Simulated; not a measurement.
# C₂H₅Cl₃OSi: trial inputs and their diagnosis

3 inputs were typed for C₂H₅Cl₃OSi. Each is run as it stands; the log then has to tell whether the result can be used.

Method: the settings change from run to run; program: unnamed code, Gaussian basis.

### 1 The relaxed structure

The geometry comes from an earlier relaxation with PBE0-D4 in a triple-zeta def2 set; it is a stationary point, not always the lowest conformer.

SMILES `CCO[Si](Cl)(Cl)Cl`, 12 atoms, charge 0, spin multiplicity 1.

Atoms are counted from 1 here; the program's logs count them from 0.

Bond lengths: C1–C2 1.505 Å, C1–H8 1.091 Å, C1–H9 1.092 Å, C1–H10 1.091 Å, C2–O3 1.427 Å, C2–H11 1.095 Å, C2–H12 1.095 Å, O3–Si4 1.607 Å, Si4–Cl5 2.034 Å, Si4–Cl6 2.018 Å, Si4–Cl7 2.034 Å. Angles: C2–C1–H8 110.7°, C2–C1–H9 109.9°, C2–C1–H10 110.7°, H8–C1–H9 108.5°, H8–C1–H10 108.5°, H9–C1–H10 108.5°, C1–C2–O3 108.8°, C1–C2–H11 110.9°, C1–C2–H12 110.9°, O3–C2–H11 109.1°, O3–C2–H12 109.1°, H11–C2–H12 108.0°, C2–O3–Si4 126.2°, O3–Si4–Cl5 111.0°, O3–Si4–Cl6 107.4°, O3–Si4–Cl7 111.0°, Cl5–Si4–Cl6 109.8°, Cl5–Si4–Cl7 107.8° and more.

### 2 Input 1

File in.yaml:

```yaml
crystal:
  periodic: [false, false, false]
  atoms:
    - {symbol: C, position_ang: [0.609295, 1.652364, 0.870504]}
    - {symbol: C, position_ang: [-0.319718, 0.564818, 0.400933]}
    - {symbol: O, position_ang: [0.437603, -0.409012, -0.316440]}
    - {symbol: Si, position_ang: [-0.137365, -1.744982, -1.000082]}
    - {symbol: Cl, position_ang: [-1.014518, -2.952205, 0.381446]}
    - {symbol: Cl, position_ang: [1.419464, -2.702866, -1.855791]}
    - {symbol: Cl, position_ang: [-1.532850, -1.300286, -2.410845]}
    - {symbol: H, position_ang: [1.379294, 1.243928, 1.527173]}
    - {symbol: H, position_ang: [0.047696, 2.408972, 1.423058]}
    - {symbol: H, position_ang: [1.097859, 2.134276, 0.021977]}
    - {symbol: H, position_ang: [-1.095683, 0.970319, -0.256916]}
    - {symbol: H, position_ang: [-0.814278, 0.079675, 1.249082]}
basis:
  gaussian: {orbitals: ANO-RCC-VTZP, point_charges: [{charge: 2.00, position_ang: [5.382, -0.020, -0.581]}]}
total_charge: 1
magnetization: {spin_polarized: true, initial_magnetization: 1}
hamiltonian: {xc: {name: wB97X-D}}
output: {forces: true}
```

Started as:

```sh
$ dft run in.yaml --threads 8 --pin off --events-out ev --progress --plain --max-ram 20889MiB
```

Standard output:

```text
Error: YAML parse error: error: line 20 column 19: hamiltonian.xc: no functional is named "wB97X-D"; the names, which are not case-sensitive, are SVWN5, SPW92, PBE, PBE0, PBEsol, revPBE, revPBE0, RPBE, rPW86-PBE, HSE06, wPBEh, LC-wPBE, HISS, HF, BLYP, B3LYP, B3LYP5, BHLYP, CAM-B3LYP, r2SCAN, r2SCANh, r2SCAN0, r2SCAN50, B97, wB97, wB97X, wB97X-V, B97M-V, wB97M-V, B2PLYP, B2GP-PLYP, PBE0-DH, PBE-QIDH
  --> <input>:20:19
   |
18 | total_charge: 1
19 | magnetization: {spin_polarized: true, initial_magnetization: 1}
20 | hamiltonian: {xc: {name: wB97X-D}}
   |                   ^ hamiltonian.xc: no functional is named "wB97X-D"; the names, which are not case-sensitive, are SVWN5, SPW92, PBE, PBE0, PBEsol, revPBE, revPBE0, RPBE, rPW86-PBE, HSE06, wPBEh, LC-wPBE, HISS, HF, BLYP, B3LYP, B3LYP5, BHLYP, CAM-B3LYP, r2SCAN, r2SCANh, r2SCAN0, r2SCAN50, B97, wB97, wB97X, wB97X-V, B97M-V, wB97M-V, B2PLYP, B2GP-PLYP, PBE0-DH, PBE-QIDH
21 | output: {forces: true}
   |
```

Run time: 0.05 s. Hardware: 8 threads of Intel Xeon at 2.50GHz, shared host.

What is wrong: Refused before any calculation. The method's name isn't one that the program takes here. It also asks for charge 1 and multiplicity 2, another species or state than the molecule above. Cure: name a functional that the program knows, and remove the point charge, and set charge and spin to those of the species named.

### 3 Input 2

File in.yaml:

```yaml
crystal:
  periodic: [false, false, false]
  atoms:
    - {symbol: C, position_ang: [1.340450, 3.635201, 1.915108]}
    - {symbol: C, position_ang: [-0.703380, 1.242600, 0.882053]}
    - {symbol: O, position_ang: [0.962727, -0.899826, -0.696167]}
    - {symbol: Si, position_ang: [-0.302202, -3.838961, -2.200180]}
    - {symbol: Cl, position_ang: [-2.231940, -6.494851, 0.839182]}
    - {symbol: Cl, position_ang: [3.122820, -5.946306, -4.082740]}
    - {symbol: Cl, position_ang: [-3.372270, -2.860629, -5.303858]}
    - {symbol: H, position_ang: [3.034446, 2.736642, 3.359781]}
    - {symbol: H, position_ang: [0.104930, 5.299739, 3.130728]}
    - {symbol: H, position_ang: [2.415289, 4.695407, 0.048349]}
    - {symbol: H, position_ang: [-2.410502, 2.134701, -0.565216]}
    - {symbol: H, position_ang: [-1.791412, 0.175284, 2.747981]}
basis:
  gaussian: {orbitals: pcseg-2}
hamiltonian: {xc: {name: wPBEh}}
scf: {lower_state_search: off}
output: {forces: true}
```

Launched as before.

Standard output:

```text
Functional definition: wPBEh
  name "wPBEh"
  cite "Heyd, Scuseria & Ernzerhof, J. Chem. Phys. 118, 8207 (2003) doi:10.1063/1.1564060"
  cite "Krukau, Vydrov, Izmaylov & Scuseria, J. Chem. Phys. 125, 224106 (2006) doi:10.1063/1.2404663"
  cite "Heyd & Scuseria, J. Chem. Phys. 120, 7274 (2004) doi:10.1063/1.1668634"
  cite "Ernzerhof & Perdew, J. Chem. Phys. 109, 3313 (1998) doi:10.1063/1.476928"
  cite "Perdew, Burke & Ernzerhof, Phys. Rev. Lett. 77, 3865 (1996) doi:10.1103/PhysRevLett.77.3865"
  parent pbe
  parameter a = 0.25
  parameter omega = 0.11/bohr
  exchange = wpbe_x - a*pbe_x_sr(omega) + a*exact_x_sr(omega)
  correlation = pbe_c
these checks for a lower state are left out or cut short: stability, starts, cluster_reference, orbital_swaps, neighbouring_geometries, increment
1848 factors; their error is unknown
126 factors; integrals over basis functions are off by at most 3.7e-6 eV
mean field evaluation 1: about -49538.6045 eV, gradient 1.0e2 eV
mean field evaluation 2: about -48061.4205 eV, gradient 3.2e2 eV
mean field evaluation 4: about -48366.9173 eV, gradient 2.9e2 eV
mean field evaluation 8: about -49583.8983 eV, gradient 1.1e1 eV
mean field evaluation 16: about -49586.3876 eV, gradient 3.1e0 eV
mean field evaluation 32: about -49586.7444 eV, gradient 2.3e-2 eV
mean field evaluation 64: about -49586.7458 eV, gradient 1.5e-1 eV
Error: SIGTERM received: run cancelled behind 70 evaluations of the mean field
```

Wall time 91 s (8 threads of Intel Xeon at 2.50GHz, shared host).

What is wrong: The run hit its time limit. The geometry is stretched to more than twice its size. The shortest distance is 2.40 Å (C1–H10), against 1.09 Å in the relaxed molecule. Fix: use the relaxed coordinates.

### 4 Input 3

File in.yaml:

```yaml
crystal:
  periodic: [true, true, true]
  atoms:
    - {symbol: C, position_ang: [0.609295, 1.652364, 0.870504]}
    - {symbol: C, position_ang: [-0.319718, 0.564818, 0.400933]}
    - {symbol: O, position_ang: [0.437603, -0.409012, -0.316440]}
    - {symbol: Si, position_ang: [-0.137365, -1.744982, -1.000082]}
    - {symbol: Cl, position_ang: [-1.014518, -2.952205, 0.381446]}
    - {symbol: Cl, position_ang: [1.419464, -2.702866, -1.855791]}
    - {symbol: Cl, position_ang: [-1.532850, -1.300286, -2.410845]}
    - {symbol: H, position_ang: [1.379294, 1.243928, 1.527173]}
    - {symbol: H, position_ang: [0.047696, 2.408972, 1.423058]}
    - {symbol: H, position_ang: [1.097859, 2.134276, 0.021977]}
    - {symbol: H, position_ang: [-1.095683, 0.970319, -0.256916]}
    - {symbol: H, position_ang: [-0.814278, 0.079675, 1.249082]}
basis:
  gaussian: {orbitals: 6-31G}
hamiltonian: {xc: {name: PBE0}}
scf: {lower_state_search: off}
output: {forces: true}
```

The command is unchanged.

Standard output:

```text
Error: YAML parse error: error: line 2 column 3: crystal: missing field `lattice` (a structure is typed as `lattice` and `atoms`, a molecule's as `atoms` in Å alone, or read from a run's directory, `checkpoint`)
 --> <input>:2:3
  |
1 | crystal:
2 |   periodic: [true, true, true]
  |   ^ crystal: missing field `lattice` (a structure is typed as `lattice` and `atoms`, a molecule's as `atoms` in Å alone, or read from a run's directory, `checkpoint`)
3 |   atoms:
4 |     - {symbol: C, position_ang: [0.609295, 1.652364, 0.870504]}
  |
```

It took 0.05 s on 8 threads of Intel Xeon at 2.50GHz, shared host.

**Diagnosis.** Refused before any calculation. The molecule is marked periodic without a cell. Cure: set periodic to false, or give a lattice.

### 5 How the tries ended

| input | level | ended | cause | time |
| --- | --- | --- | --- | --- |
| 1 | wB97X-D/ANO-RCC-VTZP | refused | the method's name isn't one that the program takes here | 0.05 s |
| 2 | wPBEh/pcseg-2 | timeout | the geometry is stretched to more than twice its size | 91 s |
| 3 | PBE0/6-31G | refused | the molecule is marked periodic without a cell | 0.05 s |

2 refused, 1 timeout. A refusal costs next to no computing time.
